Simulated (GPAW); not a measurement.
# BaNd (P-6m2) in GPAW: single point with PBE

Aim: the single point of BaNd with PBE.

Everything below comes from runs of GPAW 26.7.0. Logs are shortened: lines on timing, memory, paths and dates and some standing lists are left out, and cuts for length are marked. The log counts tension as positive stress, the text compression.

## Step 1: The crystal as given

It takes space group P-6m2 (No. 187, hexagonal). Conventional cell: a = 3.963 Å, b = 3.963 Å, c = 6.584 Å, α = 90.00°, β = 90.00°, γ = 120.00°. Around Nd (site symmetry -6m2) lie 6 Nd at 3.96 Å and 6 Ba at 4.01 Å. Around Ba (site symmetry -6m2) lie 6 Ba at 3.96 Å and 6 Nd at 4.01 Å.

The cell comes from a database or a generator and needn't be the stable form of this composition.

## Step 2: Single point, PBE, collinear spin, ferromagnetic start

run.py reads:

```python
from ase import Atoms
from ase.dft.bandgap import bandgap
from ase.io import write
from ase.units import Bohr, GPa
from gpaw import GPAW, PW
from gpaw.elf import elf_from_dft_calculation

atoms = Atoms(['Nd', 'Ba'],
              cell=[[3.9633179383, 0.0, 0.0],
                    [-1.9816589691, 3.4323340178, 0.0],
                    [0.0, 0.0, 6.583923]],
              scaled_positions=[[0.6666666667, 0.3333333333, 0.0],
                                [0.0, 0.0, 0.5]],
              pbc=True)
atoms.set_initial_magnetic_moments([3.0, 0.0])

calc = GPAW(mode=PW(800),
            xc='PBE',
            kpts={'size': (8, 8, 4), 'gamma': True},
            occupations={'name': 'methfessel-paxton', 'order': 0, 'width': 0.02},
            nbands=25,
            convergence={'density': 1e-05, 'energy': 1e-05},
            maxiter=150,
            txt='gpaw.txt')
atoms.calc = calc
energy = atoms.get_potential_energy()
forces = atoms.get_forces()
stress = atoms.get_stress()
calc.write('gs.gpw')
write('result.traj', atoms)
print(f'Energy: {energy:.6f} eV')
print('Forces (eV/A):')
print(forces.round(4))
print('Stress (GPa):', (stress / GPa).round(3))
print('Moments:', calc.get_magnetic_moments().round(3))
print('Fermi level:', round(calc.get_fermi_level(), 4), 'eV')
print(f'Gap: {bandgap(calc)[0]:.4f} eV, direct: {bandgap(calc, direct=True)[0]:.4f} eV')

# fields on the real-space grid
write('density.cube', atoms, data=calc.get_pseudo_density() * Bohr**3)
write('potential.cube', atoms, data=calc.get_electrostatic_potential())
write('spin.cube', atoms, data=(calc.get_pseudo_density(spin=0) - calc.get_pseudo_density(spin=1)) * Bohr**3)
write('elf.cube', atoms, data=elf_from_dft_calculation(calc).data)
```

Potentials or basis: GPAW PAW data sets (gpaw-data 1.2.1), pw.

On the command line:

```console
> OMP_NUM_THREADS=1 python run.py
```

gpaw.txt:

```text
__  _  _
 | _ |_)|_||  |
 |__||  | ||/\| - 26.7.0

Input parameters:
  mode=PW(ecut=800.0),
  convergence={'density': 1e-05, 'energy': 1e-05},
  kpts=MonkhorstPack(size=(8, 8, 4), gamma=True),
  maxiter=150,
  nbands=25,
  occupations=Occupations(name='methfessel-paxton', order=0, width=0.02),
  xc=XC(name='PBE')

Diagonalizing LCAO Hamiltonian
Converting LCAO to pw mode

       Ba

             Nd

Atoms  # Å, Bohr magnetons
|   | symbol |        x |        y |        z |    initial magnetic moments |
|---|--------|----------|----------|----------|-----------------------------|
| 0 |     Nd | 1.981659 | 1.144111 | 0.000000 | ( 0.0000,  0.0000,  3.0000) |
| 1 |     Ba | 0.000000 | 0.000000 | 3.291962 | ( 0.0000,  0.0000,  0.0000) |

Unit cell  # Å
| periodic |         x |        y |        z |  lengths |     angles |
|----------|-----------|----------|----------|----------|------------|
|      yes |  3.963318 | 0.000000 | 0.000000 | 3.963318 |  90.000000 |
|      yes | -1.981659 | 3.432334 | 0.000000 | 3.963318 |  90.000000 |
|      yes |  0.000000 | 0.000000 | 6.583923 | 6.583923 | 120.000000 |

Number of symmetries: 12
Symmetry operations  # r_c * U_cc + t_c -> r_c
|    | kind |            matrix            |
|----|------|------------------------------|
|  0 |  σ   |  1, 1, 0,  0,-1, 0,  0, 0, 1 |
|  1 |  C2  |  1, 1, 0,  0,-1, 0,  0, 0,-1 |
|  2 |  E   |  1, 0, 0,  0, 1, 0,  0, 0, 1 |
|  3 |  σ   |  1, 0, 0,  0, 1, 0,  0, 0,-1 |
|  4 |  C3  |  0, 1, 0, -1,-1, 0,  0, 0, 1 |
|  5 |  S3  |  0, 1, 0, -1,-1, 0,  0, 0,-1 |
|  6 |  σ   |  0,-1, 0, -1, 0, 0,  0, 0, 1 |
|  7 |  C2  |  0,-1, 0, -1, 0, 0,  0, 0,-1 |
|  8 |  σ   | -1, 0, 0,  1, 1, 0,  0, 0, 1 |
|  9 |  C2  | -1, 0, 0,  1, 1, 0,  0, 0,-1 |
| 10 |  C3  | -1,-1, 0,  1, 0, 0,  0, 0, 1 |
| 11 |  S3  | -1,-1, 0,  1, 0, 0,  0, 0,-1 |

BZ-sampling:
  Number of BZ points: 256
  Number of IBZ points: 30

  Monkhorst-Pack size: [8, 8, 4]
  Monkhorst-Pack shift: [0.0625, 0.0625, 0.125]

K-points  # in reciprocal-cell coordinates
|     |                                coordinates |     weight |
|-----|--------------------------------------------|------------|
|   0 | (  0.00000000,   0.00000000,   0.00000000) | 0.00390625 |
|   1 | (  0.00000000,   0.00000000,   0.25000000) | 0.00781250 |
|   2 | (  0.00000000,   0.00000000,   0.50000000) | 0.00390625 |
|   3 | (  0.12500000,   0.00000000,   0.00000000) | 0.02343750 |
|   4 | (  0.12500000,   0.00000000,   0.25000000) | 0.04687500 |
|   5 | (  0.12500000,   0.00000000,   0.50000000) | 0.02343750 |
|   6 | (  0.25000000,  -0.12500000,   0.00000000) | 0.02343750 |
|   7 | (  0.25000000,  -0.12500000,   0.25000000) | 0.04687500 |
|   8 | (  0.25000000,  -0.12500000,   0.50000000) | 0.02343750 |
|   9 | (  0.25000000,   0.00000000,   0.00000000) | 0.02343750 |
| ... |                                            |            |
|  29 | (  0.50000000,   0.50000000,   0.50000000) | 0.01171875 |

Plane wave coefficients: 4640
Cutoff: 800.0 eV

Spin-components: 2 (collinear spins)
Bands:           25
Projectors:      14
Spin-degeneracy: 1
Datatype:        complex128

Parallelization:
  kpt:    1
  domain: 1
  band:   1

Density:
  Valence electrons: 24.0
  Components: 2
  Grid points: [27 27 45]
  Charge: 0.0  # |e|

Potential:
  Grid points: [27 27 45]

species:
  Nd:
    name:    Neodymium
    Z:       60.0
    valence: 14
    core:    46
    charge:  0.0  # [|e|]
    compensation charges:
      type: gauss
      rc: 0.35  # [Å]
      lmax: 2
    cutoffs:
      filter: 1.17  # [Å]
      core: 2.04  # [Å]
    projectors
    | kind |    occ | energy [eV] | rcut [Å] |
    |------|--------|-------------|----------|
    |   5s |  2.000 |     -40.464 |    1.164 |
    |   6s |  2.000 |      -3.502 |    1.164 |
    |   5p |  6.000 |     -22.090 |    1.164 |
    |   6p |  0.000 |      -1.232 |    1.164 |
    |   5d |  0.000 |      -1.918 |    1.164 |
    |   4f |  4.000 |      -1.747 |    1.164 |
    |    d |        |      25.294 |    1.164 |
    |    f |        |      25.464 |    1.164 |

    Using partial waves for Nd as LCAO basis

  Ba:
    name:    Barium
    Z:       56.0
    valence: 10
    core:    46
    charge:  0.0  # [|e|]
    compensation charges:
      type: gauss
      rc: 0.37  # [Å]
      lmax: 2
    cutoffs:
      filter: 2.06  # [Å]
      core: 2.33  # [Å]
    projectors
    | kind |    occ | energy [eV] | rcut [Å] |
    |------|--------|-------------|----------|
    |   5s |  2.000 |     -33.644 |    1.164 |
    |   6s |  2.000 |      -3.229 |    1.164 |
    |   5p |  6.000 |     -18.744 |    1.164 |
    |    p |        |       0.000 |    1.164 |
    |    d |        |       0.000 |    1.164 |
    |    d |        |      27.211 |    1.164 |

    Using partial waves for Ba as LCAO basis

Reference energy: -483158.737037  # eV

eigensolver:
  PPCG
  Converge bands: occupied
  niter=2

density mixing:
  MSR1-Mixer
  Pratt-step length: 0.05
  Maximum mixing coefficient: 0.75
  Old densities: 10
  SVD Regularization: 0.005
  Good broyden scale: 1.0
  Trust region scale: 1.0
  Backstep threshold: 4.0
  History deletion threshold: 6.0
  Fourier metric: weight=20.0, sigma=0.015

occupation numbers:
  Methfessel-Paxton:
    width: 0.0200  # eV
    order: 0

poisson solver:
  ecut: 6400.0  # eV

xc functional:
  name: PBE with 2 nearest neighbor stencil

convergence criteria:
- Maximum integral of absolute [dens]ity change: 1e-05 electrons / valence electron
- Maximum [total energy] change in last 3 cyles: 1e-05 eV / valence electron
- Maximum integral of absolute [eigenst]ate change: 4e-08 eV^2 / valence electron
maximum number of iterations: 150

SCF iterations
|iter     | |      energy | eigst |  dens |  magmom |
|---------|-|-------------|-------|-------|---------|
|iter:   1| |  -20.238954 | +0.49 |       |  +3.0120|
|iter:   2| |   -9.189310 | -0.90 | -0.38 |  +2.8730|
|iter:   3| |  -41.398223 | +0.53 | -0.48 |  +2.3995|
|iter:   4| |  -14.748377 | -0.41 | -0.23 |  +2.6168|
|iter:   5| |   -6.739163 | -0.53 | -0.32 |  +2.8560|
|iter:   6| |   -7.748915 | -1.58 | -1.16 |  +2.8869|
|iter:   7| |   -7.474471 | -3.33 | -0.51 |  +2.8734|
|iter:   8| |   -7.979406 | -2.83 | -0.54 |  +2.8815|
|iter:   9| |   -8.700964 | -1.06 | -0.49 |  +3.0581|
|iter:  10| |   -9.844273 | -0.53 | -0.48 |  +2.9527|
|iter:  11| |   -8.592354 | -0.77 | -0.36 |  +3.1995|
|iter:  12| |   -6.791569 | -1.42 | -0.49 |  +3.5156|
|iter:  13| |   -6.814943 | -2.77 | -1.35 |  +3.8388|
|iter:  14| |   -6.802568 | -3.85 | -1.47 |  +3.8456|
|iter:  15| |   -6.809532 | -3.58 | -1.76 |  +4.0389|
|iter:  16| |   -6.811104 | -4.45 | -1.99 |  +4.0577|
|iter:  17| |   -6.810797 | -5.32 | -1.89 |  +4.0739|
|iter:  18| |   -6.812487 | -4.68 | -2.22 |  +4.0971|
|iter:  19| |   -6.814619 | -4.24 | -2.31 |  +4.1409|
|iter:  20| |   -6.815131 | -4.71 | -2.52 |  +4.1348|
|iter:  21| |   -6.815475 | -4.60 | -2.77 |  +4.1147|
|iter:  22| |   -6.815595 | -4.83 | -2.99 |  +4.1152|
|iter:  23| |   -6.815616c| -5.96 | -3.16 |  +4.1148|
|iter:  24| |   -6.815632c| -6.18 | -3.38 |  +4.1151|
|iter:  25| |   -6.815629c| -6.51 | -3.59 |  +4.1164|
|iter:  26| |   -6.815643c| -6.64 | -3.55 |  +4.1174|
|iter:  27| |   -6.815643c| -6.65 | -4.07 |  +4.1173|
|iter:  28| |   -6.815647c| -7.44c| -4.13 |  +4.1172|
|iter:  29| |   -6.815646c| -7.61c| -4.58 |  +4.1172|
|iter:  30| |   -6.815646c| -8.02c| -5.10c|  +4.1172|

Converged in 30 steps
Energy contributions relative to reference atoms: (reference = -483158.737037)

Energy contributions:
  Kinetic:         -26.548332
  Coulomb:          25.709174
  Zero:              1.111781
  External:          0.000000
  Xc:               -7.085575
  Entropy:          -0.005387
  Spinorbit:         0.000000
  ----------------------------
  Free energy:      -6.818340
  Extrapolated:     -6.815646

dipole moment: (-8.717038, -22.712360, -39.975407)  # |e|*Ang

Total magnetic moment: (0.000000, 0.000000, 4.117169)

Local magnetic moments
|        x |        y |        z |
|----------|----------|----------|
| 0.000000 | 0.000000 | 3.444514 |  # Nd   0
| 0.000000 | 0.000000 | 0.000099 |  # Ba   1

Fermi level: 7.206
Eigenvalues  # (at kpt = [0.000, 0.000, 0.000])
| band index |      eig [eV] | occ [0-1] |      eig [eV] | occ [0-1] |
|------------|---------------|-----------|---------------|-----------|
|          0 |       -30.359 |     1.000 |       -28.620 |     1.000 |
|        ... |               |           |               |           |
|          4 |       -11.356 |     1.000 |        -9.971 |     1.000 |
|          5 |        -6.314 |     1.000 |        -6.274 |     1.000 |
|          6 |        -5.809 |     1.000 |        -5.821 |     1.000 |
|          7 |        -5.809 |     1.000 |        -5.821 |     1.000 |
|          8 |         3.784 |     1.000 |         4.263 |     1.000 |
|          9 |         5.914 |     1.000 |         6.254 |     1.000 |
[... 8 lines left out ...]
|         18 |         8.794 |     0.000 |         9.672 |     0.000 |
|         19 |         8.879 |     0.000 |         9.672 |     0.000 |
|        ... |               |           |               |           |
|         24 |        10.127 |     0.000 |        10.690 |     0.000 |

No gap
No difference between direct/indirect transitions

Forces  # eV/Ang
|       x |       y |       z |
|---------|---------|---------|
| 0.00000 | 0.00000 | 0.00000 |  # Nd   0
| 0.00000 | 0.00000 | 0.00000 |  # Ba   1

Stress tensor  # eV/Ang^3
|         x |         y |         z |
|-----------|-----------|-----------|
| -0.001210 |  0.000000 |  0.000000 |
|  0.000000 | -0.001210 |  0.000000 |
|  0.000000 |  0.000000 | -0.007191 |

# Writing to gs.gpw (mode='')
```

Run time: 6.3 min. Hardware: 1 thread of Arm Neoverse V1, shared host; peak memory 0.38 GiB.

What came out:

```
Free energy            : -6.8183 eV
Pressure               : 0.5 GPa
Band gap on the k mesh : none (metal or under the smearing width)
Net moment             : 4.12 μB per cell
Site moments           : Nd +3.44; Ba +0.00 μB
```

Caveat: one-centre terms of the f shell are cut off; the magnetic or orbital state may not be the lowest; spin-orbit coupling is left out, which moves the levels of the heavy elements; without U or exact exchange the f levels are misplaced, which can close gaps and shift moments and volumes.
